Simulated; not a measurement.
**WHO (quartet): correlated methods under varied settings**

Aim: run WHO (quartet) at one geometry under a spread of methods and options, and see what each costs and gives.

Method: the settings change from run to run; program: unnamed code, Gaussian basis.

31 further runs of the same task are left out: 6 for a known fault of the program, 10 that didn't finish, 15 set aside as unsound or not needed.

### 1 The system

The geometry is a PBE0/def2-TZVP stationary point (not a proven minimum) of the parent state, kept for this charge and spin. No spin-orbit coupling is included. Elements past krypton take def2 core potentials.

3 atoms, charge 0, spin multiplicity 4.

Atoms are counted from 1 here; the program's logs count them from 0.

Bond lengths: W1–O2 1.971 Å, W1–H3 1.725 Å. Angles: O2–W1–H3 121.7°.

### 2 BCCD(T) on UHF/def2-SVP

in.yaml

```yaml
crystal:
  periodic: [false, false, false]
  atoms:
    - {symbol: W, position_ang: [0.000000, -0.016260, 0.151778]}
    - {symbol: O, position_ang: [0.000000, 0.098866, -1.815880]}
    - {symbol: H, position_ang: [0.000000, 1.396412, 1.141010]}
basis:
  gaussian: {orbitals: def2-SVP}
magnetization: {spin_polarized: true, initial_magnetization: 3}
correlation: {method: bccd_t, electrons: outside_noble_gas}
output: {forces: true}
```

The run is started by

```
$ dft run in.yaml --threads 1 --pin off --events-out ev --progress --plain --max-ram 2393MiB
```

Output, shortened:

```text
Functional definition: HF
  name "HF"
  cite "Fock, Z. Phys. 61, 126 (1930) doi:10.1007/BF01340294"
  parent pbe
[...]
498 factors; integrals over basis functions are off by at most 9.4e-4 eV
[...]
mean field -3856.27382894 eV, -141.7154493374 hartree, gradient 1.9e-6 eV, S^2 4.642873; 30 other end points of the search recorded, 0 dependent functions left out
determinant -3856.27382894 eV, -141.7154493374 hartree, with singles and doubles -3864.32003009 eV, -142.0111417757 hartree
determinant -3855.76741235 eV, -141.6968388709 hartree, with singles and doubles -3863.37895796 eV, -141.9765580127 hartree
determinant -3854.83929390 eV, -141.6627311470 hartree, with singles and doubles -3863.98059192 eV, -141.9986676529 hartree
determinant -3854.57705944 eV, -141.6530942084 hartree, with singles and doubles -3862.48098222 eV, -141.9435580129 hartree
determinant -3854.17549436 eV, -141.6383369638 hartree, with singles and doubles -3861.63806881 eV, -141.9125815167 hartree
determinant -3854.17434321 eV, -141.6382946599 hartree, with singles and doubles -3861.63653184 eV, -141.9125250339 hartree
determinant -3853.98975799 eV, -141.6315112782 hartree, with singles and doubles -3861.64125435 eV, -141.9126985829 hartree
determinant -3853.86959443 eV, -141.6270953485 hartree, with singles and doubles -3861.41179056 eV, -141.9042659440 hartree
determinant -3853.76815192 eV, -141.6233674051 hartree, with singles and doubles -3860.70223015 eV, -141.8781900800 hartree
[...]
determinant -3853.42157738 eV, -141.6106310259 hartree, with singles and doubles -3861.25644836 eV, -141.8985572237 hartree
determinant -3852.86636829 eV, -141.5902274679 hartree, with singles and doubles -3860.37167620 eV, -141.8660424464 hartree
determinant -3852.83004357 eV, -141.5888925593 hartree, with singles and doubles -3860.39715676 eV, -141.8669788397 hartree
determinant -3856.27382894 eV, -141.7154493374 hartree, with singles and doubles -3864.42044497 eV, -142.0148319544 hartree
determinant -3854.83929390 eV, -141.6627311470 hartree, with singles and doubles -3864.23000108 eV, -142.0078332705 hartree
5 core orbitals not correlated: weight in the atoms' cores, before any rotation towards them, 0.991 or more for the frozen orbitals, at most 0.008 for the correlated occupied ones
reference -3856.27382894 eV, -141.7154493374 hartree; 8, 5 occupied and 38, 41 virtual orbitals, 498 factors
second order -6.77160191 eV of doubles, -0.00000000 eV of singles
cycle   1  -7.46184543 eV  change    6.8e-1 eV  update   1.7e-1
[...]
cycle  29  -7.89047717 eV  change   -2.2e-7 eV  update   2.0e-7
perturbative correction -0.73657478 eV, -0.0270686238 hartree
WARN: the results are in doubt because among natural orbitals full CI differs from the method by -0.111 eV
[...]
Total energy: -3864.90088089 eV, -142.0324876487 hartree
Atom 0 at     0.000000    -0.016260     0.151778 Å, force    -0.000000     0.437117    -7.269436 eV/Å
Atom 1 at     0.000000     0.098866    -1.815880 Å, force    -0.000000    -0.538639     7.020206 eV/Å
Atom 2 at     0.000000     1.396412     1.141010 Å, force    -0.000000     0.101523     0.249230 eV/Å
Dipole moment:    -0.000000    -0.339886     0.684685 e Å
In doubt: among natural orbitals full CI differs from the method by -0.111 eV
```

It took 32 s on 1 thread of Arm Neoverse V1, shared host; peak memory 0.26 GiB.

From the report: ⟨S²⟩ of the determinant 4.643 (pure quartet: 3.75); correlation -8.6271 eV; largest double amplitude 0.07. The determinant is far from a pure spin state, so its energy mixes those of several spin states (harmless only where they are near-degenerate, as at dissociation). Mind the lines of doubt at the end of the log.

### 3 CCSD/def2-SVP

in.yaml

```yaml
crystal:
  periodic: [false, false, false]
  atoms:
    - {symbol: W, position_ang: [0.000000, -0.016260, 0.151778]}
    - {symbol: O, position_ang: [0.000000, 0.098866, -1.815880]}
    - {symbol: H, position_ang: [0.000000, 1.396412, 1.141010]}
basis:
  gaussian: {orbitals: def2-SVP}
magnetization: {spin_polarized: false, initial_magnetization: 3}
hamiltonian: {xc: {name: r2SCAN}}
correlation: {method: ccsd, electrons: all}
```

Launched as before.

Output, shortened:

```text
Functional definition: r2SCAN
  name "r2SCAN"
  cite "Furness, Kaplan, Ning, Perdew & Sun, J. Phys. Chem. Lett. 11, 8208 (2020) doi:10.1021/acs.jpclett.0c02405"
  cite "Furness, Kaplan, Ning, Perdew & Sun, J. Phys. Chem. Lett. 11, 9248 (2020) doi:10.1021/acs.jpclett.0c03077"
  parent r2scan
[...]
498 factors; integrals over basis functions are off by at most 9.4e-4 eV
[...]
mean field -3884.02139427 eV, -142.7351535551 hartree, gradient 1.7e-6 eV, S^2 3.750000; 7 other end points of the search recorded, 0 dependent functions left out
[...]
unrestricted determinant -3856.27382894 eV, -141.7154493371 hartree, S^2 4.6429
reference -3853.59555363 eV, -141.6170245351 hartree; 13, 10 occupied and 38, 41 virtual orbitals, 498 factors
second order -15.49799392 eV of doubles, -1.03298427 eV of singles
cycle   1  -10.84943546 eV  change     5.5e0 eV  update   4.9e-1
[...]
cycle  17  -13.78114523 eV  change   -1.9e-5 eV  update   2.8e-5
WARN: the results are in doubt because among natural orbitals full CI differs from the method by -0.318 eV
Total energy: -3867.37669886 eV, -142.1234722810 hartree
In doubt: among natural orbitals full CI differs from the method by -0.318 eV
```

Wall time 15 s (1 thread of Arm Neoverse V1, shared host).

From the report: correlation -13.7811 eV; T1 0.033; largest double amplitude 0.07. The orbitals are Kohn-Sham ones, so correlation energy and T1 don't compare with those on Hartree-Fock orbitals. Mind the lines of doubt at the end of the log.

### 4 HF/def2-SVP

in.yaml

```yaml
crystal:
  periodic: [false, false, false]
  atoms:
    - {symbol: W, position_ang: [0.000000, -0.016260, 0.151778]}
    - {symbol: O, position_ang: [0.000000, 0.098866, -1.815880]}
    - {symbol: H, position_ang: [0.000000, 1.396412, 1.141010]}
basis:
  gaussian: {orbitals: def2-SVP}
magnetization: {spin_polarized: true, initial_magnetization: 3}
hamiltonian: {xc: hf}
scf: {lower_state_search: full}
output: {orbitals: {seedname: orbitals}}
```

Same command.

Output, shortened:

```text
Functional definition: HF
  name "HF"
  cite "Fock, Z. Phys. 61, 126 (1930) doi:10.1007/BF01340294"
  parent pbe
[...]
498 factors; integrals over basis functions are off by at most 9.4e-4 eV
[...]
mean field -3856.27382894 eV, -141.7154493374 hartree, gradient 1.6e-5 eV, S^2 4.642873; 18 other end points of the search recorded, 0 dependent functions left out
reference -3856.27382894 eV, -141.7154493374 hartree; 13, 10 occupied and 38, 41 virtual orbitals, 498 factors
Total energy: -3856.27382894 eV, -141.7154493374 hartree
```

Run time: 4.3 s. Hardware: 1 thread of Arm Neoverse V1, shared host.

From the report: ⟨S²⟩ of the determinant 4.643 (pure quartet: 3.75). The determinant is far from a pure spin state, so its energy mixes those of several spin states (harmless only where they are near-degenerate, as at dissociation).

### 5 BCCD(T) on ROHF/def2-SVP

in.yaml

```yaml
crystal:
  periodic: [false, false, false]
  atoms:
    - {symbol: W, position_ang: [0.000000, -0.016260, 0.151778]}
    - {symbol: O, position_ang: [0.000000, 0.098866, -1.815880]}
    - {symbol: H, position_ang: [0.000000, 1.396412, 1.141010]}
basis:
  gaussian: {orbitals: def2-SVP}
magnetization: {spin_polarized: false, initial_magnetization: 3}
correlation: {method: bccd_t, electrons: outside_noble_gas}
accuracy: high
```

Launched as before.

Output, shortened:

```text
Functional definition: HF
  name "HF"
  cite "Fock, Z. Phys. 61, 126 (1930) doi:10.1007/BF01340294"
  parent pbe
[...]
1037 factors; integrals over basis functions are off by at most 3.6e-9 eV
[...]
mean field -3854.53862469 eV, -141.6516817573 hartree, gradient 2.2e-8 eV, S^2 3.750000; 33 other end points of the search recorded, 0 dependent functions left out
[...]
determinant -3854.53862469 eV, -141.6516817573 hartree, with singles and doubles -3864.13757063 eV, -142.0044365143 hartree
determinant -3853.83339228 eV, -141.6257649441 hartree, with singles and doubles -3863.86712304 eV, -141.9944977484 hartree
determinant -3853.74267729 eV, -141.6224312299 hartree, with singles and doubles -3863.30730114 eV, -141.9739246731 hartree
determinant -3853.71631346 eV, -141.6214623768 hartree, with singles and doubles -3863.91315518 eV, -141.9961893986 hartree
[...]
determinant -3853.71631346 eV, -141.6214623768 hartree, with singles and doubles -3864.12257452 eV, -142.0038854172 hartree
determinant -3853.65793258 eV, -141.6193169191 hartree, with singles and doubles -3864.17494175 eV, -142.0058098776 hartree
determinant -3853.65793258 eV, -141.6193169191 hartree, with singles and doubles -3864.19115093 eV, -142.0064055539 hartree
unrestricted determinant -3856.27390847 eV, -141.7154522601 hartree, S^2 4.6429
5 core orbitals not correlated: weight in the atoms' cores, before any rotation towards them, 0.995 or more for the frozen orbitals, at most 0.003 for the correlated occupied ones
reference -3854.53862469 eV, -141.6516817573 hartree; 8, 5 occupied and 38, 41 virtual orbitals, 1037 factors
second order -9.91751868 eV of doubles, -0.04440784 eV of singles
cycle   1  -9.18232573 eV  change    4.6e-1 eV  update   1.2e-1
[...]
cycle  41  -9.55764036 eV  change   4.8e-10 eV  update  5.2e-10
perturbative correction -0.76166848 eV, -0.0279908003 hartree
Total energy: -3864.85793353 eV, -142.0309093623 hartree
```

It took 60 s on 1 thread of Arm Neoverse V1, shared host; peak memory 0.27 GiB.

From the report: correlation -10.3193 eV; largest double amplitude 0.07.

### 6 BCCD(T) on ROHF/def2-SVP

in.yaml: that of step 5 with these lines changed.

```diff
@@ -11 +11,2 @@
 accuracy: high
+output: {forces: true}
```

Same command.

Output, shortened:

```text
Functional definition: HF
  name "HF"
  cite "Fock, Z. Phys. 61, 126 (1930) doi:10.1007/BF01340294"
  parent pbe
[...]
1037 factors; integrals over basis functions are off by at most 3.6e-9 eV
[...]
mean field -3854.53862469 eV, -141.6516817573 hartree, gradient 2.2e-8 eV, S^2 3.750000; 33 other end points of the search recorded, 0 dependent functions left out
[...]
determinant -3854.53862469 eV, -141.6516817573 hartree, with singles and doubles -3864.13757063 eV, -142.0044365143 hartree
determinant -3853.83339228 eV, -141.6257649441 hartree, with singles and doubles -3863.86712304 eV, -141.9944977484 hartree
determinant -3853.74267729 eV, -141.6224312299 hartree, with singles and doubles -3863.30730114 eV, -141.9739246731 hartree
determinant -3853.71631346 eV, -141.6214623768 hartree, with singles and doubles -3863.91315518 eV, -141.9961893986 hartree
[...]
unrestricted determinant -3856.27390847 eV, -141.7154522601 hartree, S^2 4.6429
5 core orbitals not correlated: weight in the atoms' cores, before any rotation towards them, 0.995 or more for the frozen orbitals, at most 0.003 for the correlated occupied ones
reference -3854.53862469 eV, -141.6516817573 hartree; 8, 5 occupied and 38, 41 virtual orbitals, 1037 factors
second order -9.91751868 eV of doubles, -0.04440784 eV of singles
cycle   1  -9.18232563 eV  change    4.6e-1 eV  update   1.2e-1
[...]
cycle  40  -9.55764036 eV  change   -1.6e-9 eV  update  9.2e-10
perturbative correction -0.76166848 eV, -0.0279908003 hartree
[...]
Total energy: -3864.85793353 eV, -142.0309093623 hartree
Atom 0 at     0.000000    -0.016260     0.151778 Å, force     0.000000     0.426662    -7.279465 eV/Å
Atom 1 at     0.000000     0.098866    -1.815880 Å, force    -0.000000    -0.531775     7.038798 eV/Å
Atom 2 at     0.000000     1.396412     1.141010 Å, force     0.000000     0.105113     0.240667 eV/Å
Dipole moment:     0.000000    -0.334928     0.687301 e Å
```

It took 81 s on 1 thread of Arm Neoverse V1, shared host; peak memory 0.44 GiB.

From the report: correlation -10.3193 eV; largest double amplitude 0.07.

### 7 All runs side by side

 † marks a result that the program doubts.

```
                               level         correlated  functions  energy (eV)   time
           BCCD(T) on UHF/def2-SVP †  outside noble gas         51   -3864.9009   32 s
CCSD/def2-SVP (on r2SCAN orbitals) †                all         51   -3867.3767   15 s
                         HF/def2-SVP                            51   -3856.2738  4.3 s
            BCCD(T) on ROHF/def2-SVP  outside noble gas         51   -3864.8579   60 s
            BCCD(T) on ROHF/def2-SVP  outside noble gas         51   -3864.8579   81 s
```

### 8 What came out

| quantity | value |
| --- | --- |
| runs | 5 |
| quickest | HF/def2-SVP, 4.3 s |
| slowest | BCCD(T) on ROHF/def2-SVP, 81 s |

BCCD(T) on ROHF/def2-SVP took 19 times as long as HF/def2-SVP; the jobs differ in more than the method.
